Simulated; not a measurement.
# Ca3GeN: a sublattice displacement scan, part 2 of 2

This session takes Ca3GeN and sets out to map the energy as every N atom is pushed off its site.

DFT r2SCAN, scalar-relativistic, plane waves, PAW.

**7. At x = 0.125 Å**

The input, input.yaml:

```yaml
crystal:
  lattice:
    - [4.7573, 0.0, 0.0]
    - [0.0, 4.7573, 0.0]
    - [0.0, 0.0, 4.7573]
  atoms:
    - { symbol: Ca, position: [0.0, 0.5, 0.5] }
    - { symbol: Ca, position: [0.5, 0.0, 0.5] }
    - { symbol: Ca, position: [0.5, 0.5, 0.0] }
    - { symbol: Ge, position: [0.0, 0.0, 0.0] }
    - { symbol: "N", position: [0.5262754083, 0.5, 0.5] }
basis:
  ecutwfc: 500
kpoints:
  mp_grid: { grid: [10, 10, 10] }
hamiltonian:
  xc: r2scan
scf:
  occupations: { method: gaussian, width: 0.15 }
output:
  forces: true
  stress: true
  eigenvalues: true
```

Started as:

```bash
$ dft run input.yaml --threads 1 --pin off --max-ram 2560MiB --backend cpu --events-out ev --progress --plain --runs-dir out
```

The program printed:

```text
Warning: RAYON_NUM_THREADS=1 ignored (pool sized by the plan → 1); use --threads N
Engine: dft, aarch64-unknown-linux-gnu
Pseudopotentials: kind: paw
Pseudopotential: Ca, paw, valence charge 10, recommended cutoff 500 eV (meta_gga), Ca.paw
Pseudopotential: Ge, paw, valence charge 14, recommended cutoff 500 eV (meta_gga), Ge.paw
Pseudopotential: N, paw, valence charge 5, recommended cutoff 500 eV (meta_gga), N.paw
Functional definition: r2SCAN
  parameter k0 = 0.174
  parameter k1 = 0.065
  parameter a1 = 4.9479
  exchange = r2scan_x(k0 = k0, k1 = k1, a1 = a1)
  correlation = r2scan_c
Crystal: 5 atoms, lattice volume = 107.667 Å³
Basis set: ecut = 500 eV, 2777 PW (Γ), exchange–correlation on 144×144×144 points (64 copies of the dense FFT grid, shifted against one another)
Bands: 30, of which v1, the nominal top of the filled ones, is band 25 counted from 1 (24 counted from 0)
Symmetry: 8 space group operations
Space group: P4mm (ITA 99), of the structure as read, at distance tolerance 4.8e-5 Å
k-points: 126 of 1000 (time reversal used)
Non-local potential: Ca, projectors of the file, l = 0: 3, l = 1: 2, l = 2: 2
Non-local potential: Ge, projectors of the file, l = 0: 2, l = 1: 2, l = 2: 3, l = 3: 1
Non-local potential: N, projectors of the file, l = 0: 2, l = 1: 2, l = 2: 1
PAW form: soft (Blöchl's): semilocal exchange-correlation on the pseudo side does not see the compensation charge
PAW frozen core: Ca, regenerated for the run's functional (the file was generated under x = pbe(κ = 0.804, μ = 0.2195149727645171), c = pbe(β = 0.06672455060314922))
PAW frozen core: Ge, regenerated for the run's functional (the file was generated under x = pbe(κ = 0.804, μ = 0.2195149727645171), c = pbe(β = 0.06672455060314922))
PAW frozen core: N, regenerated for the run's functional (the file was generated under x = pbe(κ = 0.804, μ = 0.2195149727645171), c = pbe(β = 0.06672455060314922))
PAW one-centre angular grid: Ca, 302 points (default); XC on 160 Gauss nodes
PAW one-centre angular grid: Ge, 590 points (default); XC on 160 Gauss nodes
PAW one-centre angular grid: N, 302 points (default); XC on 160 Gauss nodes
Initial density: superposition of atomic densities (neutral atoms: chi_scale 0, normalization atom), corrected by the library's trained network
Initial wavefunctions: pseudopotential atomic-orbital guess
Functional: x = r2scan, c = r2scan; τ floored in thin density (d = 2e-4 eV/Å³)
SCF iter   1: F=—  HF=-10156.838986 eV  |F-HF|=—  |Δ(HF+E_count)|=         —  Δρ=7.17e-3  dr2=8.10e-2  dr2_τ=8.73e-2  ethr=1.77e-3  ⟨swp⟩=8.0  Hψ=17109  notcnv=0
preconditioner: auto → Kerker (q_TF=auto, 2.393 Å⁻¹)  [metal: Δε(μ)=0.002 eV  Ē_g=7.002 eV  σ=0.150 eV  W_gap=0.01  n_scr=26 (ndim 8)  ℏωp=13.9 eV  f_vac=0.000  D(μ)=3.69/eV (n_scr^D=26)]
SCF iter   2: F=—  HF=-10157.034344 eV  |F-HF|=—  |Δ(HF+E_count)|=   1.95e-1  Δρ=4.20e-3  dr2=3.18e-2  dr2_τ=3.70e-4  ethr=1.65e-4  ⟨swp⟩=2.0  Hψ=8058  notcnv=0  defer=132
SCF iter   3: F=—  HF=-10157.028710 eV  |F-HF|=—  |Δ(HF+E_count)|=   5.63e-3  Δρ=2.00e-3  dr2=7.14e-3  dr2_τ=3.29e-4  ethr=6.48e-5  ⟨swp⟩=3.0  Hψ=6456  notcnv=0  defer=132
SCF iter   4: F=—  HF=-10157.027568 eV  |F-HF|=—  |Δ(HF+E_count)|=   1.14e-3  Δρ=8.30e-4  dr2=1.08e-3  dr2_τ=2.17e-4  ethr=1.46e-5  ⟨swp⟩=2.0  Hψ=6373  notcnv=0  defer=132
SCF iter   5: F=—  HF=-10157.027467 eV  |F-HF|=—  |Δ(HF+E_count)|=   1.02e-4  Δρ=3.38e-4  dr2=1.58e-4  dr2_τ=1.42e-5  ethr=2.21e-6  ⟨swp⟩=2.0  Hψ=4609  notcnv=0  defer=132
SCF iter   6: F=—  HF=-10157.027488 eV  |F-HF|=—  |Δ(HF+E_count)|=   2.13e-5  Δρ=1.19e-4  dr2=1.97e-5  dr2_τ=1.03e-6  ethr=3.22e-7  ⟨swp⟩=2.0  Hψ=4305  notcnv=0  defer=132
SCF iter   7: F=—  HF=-10157.027490 eV  |F-HF|=—  |Δ(HF+E_count)|=   1.67e-6  Δρ=4.67e-5  dr2=4.97e-6  dr2_τ=2.54e-7  ethr=4.02e-8  ⟨swp⟩=2.2  Hψ=5259  notcnv=0  defer=128
SCF iter   8: F=—  HF=-10157.027489 eV  |F-HF|=—  |Δ(HF+E_count)|=   3.64e-7  Δρ=1.09e-5  dr2=2.48e-7  dr2_τ=2.57e-9  ethr=1.01e-8  ⟨swp⟩=2.1  Hψ=4557  notcnv=0  defer=128
SCF iter   9: F=-10157.027489 eV  HF=-10157.027489 eV  |F-HF|=1.09e-8  |Δ(HF+E_count)|=   1.06e-7  Δρ=3.00e-6  dr2=1.14e-8  dr2_τ=3.72e-10  ethr=2.04e-10  ⟨swp⟩=9.6  Hψ=16563  notcnv=0
SCF 1 converged in 9 iterations: F = -10157.027489 eV  dr2 = 1.14e-8
SCF converged after 9 iterations
Free energy (F): -10157.027489 eV
Harris-Foulkes:  -10157.027489 eV  (|F-HF|=1.09e-8)
Internal energy: -10156.986107 eV  (E = F + TS)
E sigma→0 (E₀):  -10157.006798 eV
Entropy (-TS):   -0.041382 eV (-8.276 meV/atom)
Fermi energy:    7.602028 eV
--- Per-component energies (eV) ---
  E_band       = -551.879445
  E_kinetic    = 1079.437455
  E_local      = -4685.261206  (includes V_loc(G=0)·N_el)
  E_nonlocal   = 653.614262
  E_hartree    = 1810.097215
  E_xc         = -540.620334
  E_vxc        = -736.330451  (∫ρ·V_xc dr)
  E_paw        = -4753.272773  (= ΣΔE_a)
  E_vpaw       = -527.212584  (= ΣTr[D̂ρ^β])
  E_aug_tail   = 0.000027  (compensation charges beyond the density's cutoff)
  E_vtau       = 43.679580  (kinetic-family band-sum trace: ∫τ·v_τ [+ j·A + Jᵃ·Aᵃ] dr)
  E_ewald      = -3719.203427
  E_core_change = -1.777326  (= ΣΔE_core)
  E_smearing   = -0.041382  (= −TS)
  E_closure    = 0.000000  (closes the sum)
  Σ components = -10157.027489   (vs F -10157.027489, Δ=0.00e0)
--- Forces (eV/Å), atoms counted from 1 ---
  atom   1  Ca     0.44633056    -0.00000000     0.00000000
  atom   2  Ca     0.13300454     0.00000000     0.00000000
  atom   3  Ca     0.13300454    -0.00000000     0.00000000
  atom   4  Ge     0.07583627    -0.00000000     0.00000000
  atom   5  N     -0.78812624     0.00000000     0.00000000
  max |Σ_I F_I| component: 4.97e-5 eV/Å
--- Stress (GPa, compression-positive) ---
        2.095075      -0.000000       0.000000
       -0.000000       1.230420       0.000000
        0.000000       0.000000       1.230420
  P = ⅓ Tr σ = 1.5186 GPa (15.186 kbar)
--- Band table (eV; the first three rows and the last of 126) ---
  k-point 0: bands = ["-33.8172", "-33.7328", "-33.6744", "-15.9873", "-15.9870", "-15.9870", "-15.9845", "-15.9840", "-14.1917", "-14.1803", "-14.1803", "-13.9998", "-13.9640", "-13.9640", "-13.6936", "-13.6936", "-13.6641", "-5.3005", "-0.1293", "6.8445", "6.8445", "6.8900", "8.6554", "8.6554", "8.6718", "9.0646", "9.0741", "10.1556", "10.2378", "10.2378"]
  k-point 1: bands = ["-33.8149", "-33.7344", "-33.6749", "-15.9875", "-15.9872", "-15.9870", "-15.9845", "-15.9841", "-14.1865", "-14.1738", "-14.1737", "-14.0017", "-13.9670", "-13.9647", "-13.7105", "-13.6971", "-13.6668", "-5.2622", "-0.0949", "6.6719", "6.8385", "6.8885", "8.0310", "8.4884", "8.5156", "9.1435", "9.5070", "10.2104", "10.4607", "10.4753"]
  k-point 2: bands = ["-33.8085", "-33.7393", "-33.6762", "-15.9880", "-15.9877", "-15.9870", "-15.9847", "-15.9840", "-14.1711", "-14.1553", "-14.1547", "-14.0075", "-13.9765", "-13.9664", "-13.7549", "-13.7063", "-13.6759", "-5.1604", "-0.0015", "6.2800", "6.8243", "6.8716", "7.2334", "8.1720", "8.1981", "9.3649", "9.9661", "10.3291", "11.0041", "11.0374"]
  k-point 125: bands = ["-33.7647", "-33.7647", "-33.6910", "-15.9875", "-15.9872", "-15.9872", "-15.9831", "-15.9826", "-14.4402", "-14.2291", "-14.1966", "-14.1966", "-13.8719", "-13.8316", "-13.8316", "-13.5988", "-13.5592", "-4.1057", "0.5292", "5.1895", "5.1895", "5.2222", "6.8305", "6.8406", "6.8406", "10.8425", "10.8770", "10.8770", "12.2307", "12.2307"]
```

Run time: 89 s. Hardware: 1 thread of Arm Neoverse V2, shared host; peak memory 0.74 GiB.

**8. Results of the scan**

Collected from the runs (energy zero: the undisturbed cell):

```
 x (Å)  ΔE (meV/cell)  force on the moved atoms (eV/Å)  pressure (GPa)
-0.500         1133.1                            6.139             4.7
-0.250          209.2                            1.867             2.0
 0.000            0.0                            0.000             1.4
 0.125           47.8                           -0.788             1.5
 0.375          539.4                           -3.542             3.0
```

**9. Results**

This closing draws on all 2 parts.

| quantity | value |
| --- | --- |
| force constant along x, from the points at -0.250, 0 and 0.125 Å | 6.69 eV/Å² |

In words: Near the site the force constant is 6.69 eV/Å²; for the mass of N against a rigid frame that is a vibration of about 360 cm⁻¹. The step of 0.25 Å is wide, so anharmonic terms mix in. No sampled point lies below the undisturbed cell. The final runs have no spin polarisation, so a magnetic state may lie lower.
